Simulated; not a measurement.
**C on a Al(001) slab cut from the P6_3/mmc phase: an adsorbate along a line and in height**

A grid of calculations on C on a Al(001) slab cut from the P6_3/mmc phase (8 atoms of substrate and one adsorbate in a 1 × 1 cell), to see where the energy is lowest and how it rises around there.

Computed with an electronic-structure code (DFT PBE, scalar-relativistic, plane waves, PAW, unless a step's input says otherwise).

29 further runs of the same task are left out: 29 set aside as unsound or not needed.

### 1 The structure to begin with

The structure is hexagonal, space group P6_3/mmc (No. 194). The conventional cell has a = 2.854 Å, b = 2.854 Å, c = 9.383 Å, α = 90.00°, β = 90.00°, γ = 120.00°. Al (site symmetry -3m) is surrounded by 12 Al at 2.85 to 2.87 Å. Around Al (site symmetry -6m2) lie 12 Al at 2.85 to 2.87 Å.

Coordinates:

```
CELL_PARAMETERS angstrom
2.85432 0.00000 0.00000
-1.42716 2.47192 0.00000
0.00000 0.00000 9.38319
ATOMIC_POSITIONS crystal
Al 0.00000 0.00000 0.00000
Al 0.33333 0.66667 0.25000
Al 0.00000 0.00000 0.50000
Al 0.66667 0.33333 0.75000
```

It goes back to an entry of the Materials Project, which need not be the stable form.

This cell was relaxed beforehand with the same method: volume 16.55 Å³/atom, gap on the mesh none (metal).

### 2 The grid

Atoms count from 1 in the order of the input.

C is moved along a line over the surface and along the normal, above a rigid substrate.

The axes are (1) position of C9 along the long diagonal of the hexagonal surface cell, from above Al8: 9 values from 0.00 to 4.39 Å, periodic; (2) height of C9 above the plane of Al8: 8 values from 0.63 to 3.73 Å.

Nothing else is relaxed. Points are written as (first, second).

Below, 8 of the grid's runs; all are launched alike.

### 3 Grid point (3.30 Å, 0.63 Å)

The cell repeats along c, and a dipole correction in the vacuum removes the field between the copies.

Contents of input.yaml:

```yaml
crystal:
  lattice:
    - [2.854322333, 0.0, 0.0]
    - [-1.4271611665, 2.471915651, 0.0]
    - [0.0, 0.0, 33.4760593533]
  atoms:
    - { symbol: Al, position: [0.3333333333, 0.6666666667, 0.119488377] }
    - { symbol: Al, position: [0.0, 0.0, 0.1895622803] }
    - { symbol: Al, position: [0.6666666667, 0.3333333333, 0.2596361837] }
    - { symbol: Al, position: [0.0, 0.0, 0.3297100869] }
    - { symbol: Al, position: [0.3333333333, 0.6666666667, 0.3992195594] }
    - { symbol: Al, position: [0.0, 0.0, 0.469653648] }
    - { symbol: Al, position: [0.6666666667, 0.3333333333, 0.540099681] }
    - { symbol: Al, position: [0.0, 0.0, 0.6116627748] }
    - { symbol: C, position: [0.6666666667, -0.6666666667, 0.6304821942] }
basis:
  ecutwfc: 420
kpoints:
  mp_grid: { grid: [9, 9, 1] }
hamiltonian:
  xc: pbe
scf:
  occupations: { method: gaussian, width: 0.1 }
output:
  forces: true
  eigenvalues: true
efield:
  axis: 3
  dipole_correction: true
  ramp_width: 0.04
```

Launch:

```console
> dft run input.yaml --threads 1 --pin off --max-ram 3072MiB --backend cpu --events-out ev --progress --plain --runs-dir out
```

Standard output, shortened:

```text
Warning: RAYON_NUM_THREADS=1 ignored (pool sized by the plan → 1); use --threads N
[...]
Pseudopotentials: kind: paw
Pseudopotential: Al, paw, valence charge 3, recommended cutoff 420 eV (normal), Al.paw
Pseudopotential: C, paw, valence charge 4, recommended cutoff 420 eV (normal), C.paw
Functional definition: PBE
[...]
Crystal: 9 atoms, lattice volume = 236.195 Å³
Basis set: ecut = 420 eV, 4623 PW (Γ), exchange–correlation on 40×40×450 points (8 copies of the dense FFT grid, shifted against one another)
Bands: 23, of which v1, the nominal top of the filled ones, is band 14 counted from 1 (13 counted from 0)
Symmetry: 6 space group operations
Space group: P3m1 (ITA 156), of the structure as read, at distance tolerance 6.2e-5 Å
k-points: 12 of 81 (time reversal used)
[...]
SCF iter   1: F=—  HF=-4546.664527 eV  |F-HF|=—  |Δ(HF+E_count)|=         —  Δρ=1.89e-2  dr2=4.18e1  ethr=1.77e-3  p=-0.140 e·Å  D=-1.08e-1 V/Å  ΔV_dip=3.60 eV  dr2_dipole=3.30e1  V_vac-E_F(+/−)=7.28/3.68 eV  ⟨swp⟩=10.1  Hψ=2109  notcnv=0  defer=4
[...]
SCF iter   8: F=-4546.342663 eV  HF=-4546.342663 eV  |F-HF|=2.10e-8  |Δ(HF+E_count)|=   1.39e-7  Δρ=2.77e-6  dr2=3.38e-8  ethr=3.57e-10  p=-0.091 e·Å  D=-6.97e-2 V/Å  ΔV_dip=2.33 eV  dr2_dipole=4.41e-9  V_vac-E_F(+/−)=6.30/3.97 eV  ⟨swp⟩=7.9  Hψ=1212  notcnv=0
[...]
SCF converged after 8 iterations
Free energy (F): -4546.342663 eV
[...]
E sigma→0 (E₀):  -4546.330886 eV
Entropy (-TS):   -0.023555 eV (-2.617 meV/atom)
Fermi energy:    2.481809 eV
Dipole field:    D = -0.069824 V/Å  (p = -0.091142 e·Å, saw-weighted, corrected)
Work function:   Φ+ = 6.3033 eV   Φ− = 3.9659 eV
Levels:          The Fermi level and band energies are counted from a zero that moves with the ramp; work functions are not
[...]
--- Forces (eV/Å), atoms counted from 1 ---
  atom   1  Al     0.00000000     0.00000000    -0.01682390
  atom   2  Al     0.00000000    -0.00000000     0.03372863
  atom   3  Al     0.00000000    -0.00000000    -0.01775727
  atom   4  Al     0.00000000     0.00000000    -0.07181744
  atom   5  Al    -0.00000000     0.00000000     0.24929762
  atom   6  Al     0.00000000    -0.00000000    -0.17507205
  atom   7  Al     0.00000000    -0.00000000     0.03014076
  atom   8  Al     0.00000000     0.00000000    -1.57068642
[...]
--- Band table (eV; the first three rows and the last of 12) ---
  k-point 0: bands = ["-10.6401", "-8.5808", "-8.2066", "-7.6547", "-6.8358", "-5.8575", "-4.7089", "-3.3902", "-2.0301", "-0.6004", "0.8446", "2.4380", "3.4862", "3.4862", "4.1628", "5.7097", "6.6841", "7.6915", "8.3786", "9.0838", "9.7210", "10.9375", "11.5241"]
[...]
```

Run time: 7.1 s. Hardware: 1 thread of Arm Neoverse V1, shared host; peak memory 0.36 GiB.

This gives work function 6.30 eV (top face), 3.97 eV (bottom face); dipole along +c -0.091 e·Å per cell.

### 4 Point (3.30 Å, 3.03 Å)

input.yaml: that of step 3 with these lines changed.

```diff
@@ -14,3 +14,3 @@
     - { symbol: Al, position: [0.0, 0.0, 0.6116627748] }
-    - { symbol: C, position: [0.6666666667, -0.6666666667, 0.6304821942] }
+    - { symbol: C, position: [0.6666666667, -0.6666666667, 0.7021752204] }
 basis:
```

Launch:

```console
> dft run input.yaml --threads 1 --pin off --max-ram 3072MiB --backend cpu --events-out ev --progress --plain --runs-dir out
```

Standard output, shortened:

```text
Warning: RAYON_NUM_THREADS=1 ignored (pool sized by the plan → 1); use --threads N
[...]
[... 4 set-up lines as earlier in the session ...]
[...]
Crystal: 9 atoms, lattice volume = 236.195 Å³
Basis set: ecut = 420 eV, 4623 PW (Γ), exchange–correlation on 40×40×450 points (8 copies of the dense FFT grid, shifted against one another)
Bands: 23, of which v1, the nominal top of the filled ones, is band 14 counted from 1 (13 counted from 0)
[... 2 set-up lines as earlier in the session ...]
k-points: 12 of 81 (time reversal used)
[...]
SCF converged after 11 iterations
Free energy (F): -4543.800177 eV
[...]
E sigma→0 (E₀):  -4543.782917 eV
Entropy (-TS):   -0.034520 eV (-3.836 meV/atom)
Fermi energy:    2.745864 eV
Dipole field:    D = -0.060462 V/Å  (p = -0.078921 e·Å, saw-weighted, corrected)
Work function:   Φ+ = 6.0258 eV   Φ− = 4.0017 eV
Levels:          The Fermi level and band energies are counted from a zero that moves with the ramp; work functions are not
[...]
--- Forces (eV/Å), atoms counted from 1 ---
  atom   1  Al     0.00000000     0.00000000    -0.03811461
  atom   2  Al     0.00000000    -0.00000000     0.05918242
  atom   3  Al     0.00000000    -0.00000000    -0.00988658
  atom   4  Al     0.00000000     0.00000000    -0.09249916
  atom   5  Al    -0.00000000     0.00000000     0.15879646
  atom   6  Al     0.00000000    -0.00000000    -0.03774167
  atom   7  Al     0.00000000    -0.00000000    -0.04053791
  atom   8  Al     0.00000000     0.00000000     0.71558499
[...]
--- Band table (eV; the first three rows and the last of 12) ---
[... band rows left out ...]
[...]
```

It took 7.3 s on 1 thread of Arm Neoverse V1, shared host; peak memory 0.36 GiB.

From the log: work function 6.03 eV (top face), 4.00 eV (bottom face); dipole along +c -0.079 e·Å per cell.

### 5 The run at (0.00 Å, 3.73 Å)

input.yaml: that of step 4 with these lines changed.

```diff
@@ -14,3 +14,3 @@
     - { symbol: Al, position: [0.0, 0.0, 0.6116627748] }
-    - { symbol: C, position: [0.6666666667, -0.6666666667, 0.7021752204] }
+    - { symbol: C, position: [0.0, 0.0, 0.7230856863] }
 basis:
```

Launch:

```console
> dft run input.yaml --threads 1 --pin off --max-ram 3072MiB --backend cpu --events-out ev --progress --plain --runs-dir out
```

Standard output, shortened:

```text
Warning: RAYON_NUM_THREADS=1 ignored (pool sized by the plan → 1); use --threads N
[...]
[... 4 set-up lines as earlier in the session ...]
[...]
Crystal: 9 atoms, lattice volume = 236.195 Å³
Basis set: ecut = 420 eV, 4623 PW (Γ), exchange–correlation on 40×40×450 points (8 copies of the dense FFT grid, shifted against one another)
Bands: 23, of which v1, the nominal top of the filled ones, is band 14 counted from 1 (13 counted from 0)
[... 2 set-up lines as earlier in the session ...]
k-points: 12 of 81 (time reversal used)
[...]
SCF converged after 10 iterations
Free energy (F): -4543.516762 eV
[...]
E sigma→0 (E₀):  -4543.500804 eV
Entropy (-TS):   -0.031916 eV (-3.546 meV/atom)
Fermi energy:    2.713204 eV
Dipole field:    D = -0.060117 V/Å  (p = -0.078470 e·Å, saw-weighted, corrected)
Work function:   Φ+ = 6.0962 eV   Φ− = 4.0836 eV
Levels:          The Fermi level and band energies are counted from a zero that moves with the ramp; work functions are not
[...]
--- Forces (eV/Å), atoms counted from 1 ---
  atom   1  Al     0.00000000     0.00000000    -0.07814020
  atom   2  Al    -0.00000000    -0.00000000     0.03695676
  atom   3  Al     0.00000000    -0.00000000     0.01065385
  atom   4  Al     0.00000000     0.00000000    -0.12352646
  atom   5  Al     0.00000000     0.00000000     0.17408496
  atom   6  Al     0.00000000    -0.00000000    -0.04004742
  atom   7  Al     0.00000000    -0.00000000    -0.00543280
  atom   8  Al    -0.00000000     0.00000000     0.29319852
[...]
--- Band table (eV; the first three rows and the last of 12) ---
[... band rows left out ...]
[...]
```

Wall time 6.5 s (1 thread of Arm Neoverse V1, shared host); peak memory 0.36 GiB.

This gives work function 6.10 eV (top face), 4.08 eV (bottom face); dipole along +c -0.078 e·Å per cell.

### 6 Point (2.20 Å, 1.01 Å)

input.yaml: that of step 5 with these lines changed.

```diff
@@ -14,3 +14,3 @@
     - { symbol: Al, position: [0.0, 0.0, 0.6116627748] }
-    - { symbol: C, position: [0.0, 0.0, 0.7230856863] }
+    - { symbol: C, position: [0.4444444444, -0.4444444444, 0.64183359] }
 basis:
```

Launch:

```console
> dft run input.yaml --threads 1 --pin off --max-ram 3072MiB --backend cpu --events-out ev --progress --plain --runs-dir out
```

Standard output, shortened:

```text
Warning: RAYON_NUM_THREADS=1 ignored (pool sized by the plan → 1); use --threads N
[...]
[... 4 set-up lines as earlier in the session ...]
[...]
Crystal: 9 atoms, lattice volume = 236.195 Å³
Basis set: ecut = 420 eV, 4623 PW (Γ), exchange–correlation on 40×40×450 points (8 copies of the dense FFT grid, shifted against one another)
Bands: 23, of which v1, the nominal top of the filled ones, is band 14 counted from 1 (13 counted from 0)
Symmetry: 2 space group operations
Space group: Cm (ITA 8), of the structure as read, at distance tolerance 6.2e-5 Å
k-points: 25 of 81 (time reversal used)
[...]
SCF converged after 11 iterations
Free energy (F): -4545.860601 eV
[...]
E sigma→0 (E₀):  -4545.843765 eV
Entropy (-TS):   -0.033671 eV (-3.741 meV/atom)
Fermi energy:    2.306980 eV
Dipole field:    D = -0.085245 V/Å  (p = -0.111270 e·Å, saw-weighted, corrected)
Work function:   Φ+ = 7.0135 eV   Φ− = 4.1598 eV
Levels:          The Fermi level and band energies are counted from a zero that moves with the ramp; work functions are not
[...]
--- Forces (eV/Å), atoms counted from 1 ---
  atom   1  Al     0.00049191    -0.00028400    -0.11160172
  atom   2  Al    -0.00047366     0.00027347     0.02941830
  atom   3  Al     0.00491126    -0.00283552    -0.02132435
  atom   4  Al    -0.00063353     0.00036577    -0.04389089
  atom   5  Al     0.01935806    -0.01117638     0.17161768
  atom   6  Al    -0.01246614     0.00719733    -0.13453800
  atom   7  Al    -0.05707980     0.03295504    -0.09744976
  atom   8  Al     1.26244213    -0.72887130    -2.38769307
[...]
--- Band table (eV; the first three rows and the last of 25) ---
[... band rows left out ...]
[...]
```

It took 15 s on 1 thread of Arm Neoverse V1, shared host; peak memory 0.41 GiB.

From the log: work function 7.01 eV (top face), 4.16 eV (bottom face); dipole along +c -0.111 e·Å per cell.

(Continued in part 2 of 2.)
